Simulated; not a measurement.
# Pt⁺ in [Xe] 4f14 5d9: an all-electron calculation

Aim: the levels, the sizes of the orbitals and the parts of the energy of the platinum ion Pt+.

Method: Dirac Kohn-Sham, HCTH/407, spin-unpolarised, spherical densities, finite nucleus; open shells are shared between the two j in proportion to 2j + 1. Code: a radial shooting solver on a logarithmic mesh, Libxc functionals.

## 1. The system

* element: platinum (Z = 78)
* charge: +1
* electrons: 77
* configuration: [Xe] 4f14 5d9
* nuclear rms radius: 5.427 fm

The outer shells:

Pt⁺
```
[Xe] core
4f [↑↓][↑↓][↑↓][↑↓][↑↓][↑↓][↑↓]
5d [↑↓][↑↓][↑↓][↑↓][↑ ]
```

## 2. The run

Settings of this run:

```text
Z 78
configuration [Xe] 4f14 5d9 6s0 6p0 5f0 6d0
relativity Dirac
functional hcth_407
spin unpolarised
j_filling average
nucleus finite rms 5.427 fm
c 137.035999084
```

**Question.** What will this run give?

As calculated:

```
                        quantity                   value
                    total energy     -18453.1325 hartree
exchange-correlation share of it                  1.99 %
                            −T/E                  1.1432
          highest occupied level       5d5/2, -14.029 eV
    most extended occupied level  5d5/2, <r> = 1.66 bohr
 radius at density 0.001 e/bohr³               3.85 bohr
    maxima of the radial density                       4
         ionisation energy, NIST          18.6 (exp.) eV
```

**Reading.** The radial density shows 4 maxima for 5 occupied principal shells; where shells overlap, one shows as a shoulder or not at all. Relativity lifts −T/E to 1.143. The top level binds by 14.029 eV, 76 % of the NIST ionisation energy of 18.6 eV; the potential of a semilocal functional falls off too fast, so its top eigenvalue is too shallow. Spin polarisation and multiplet splitting are left out. Sharing an open shell by 2j + 1 raises it above the true ground level by a part of the spin-orbit splitting, which enters the differences from NIST.

**Sources of the measured values.**

From NIST: ionisation energy of Pt⁺ 18.56 ± 0.12 eV.

Time and hardware: the run behind this took 0.24 s on one thread (processor not recorded).
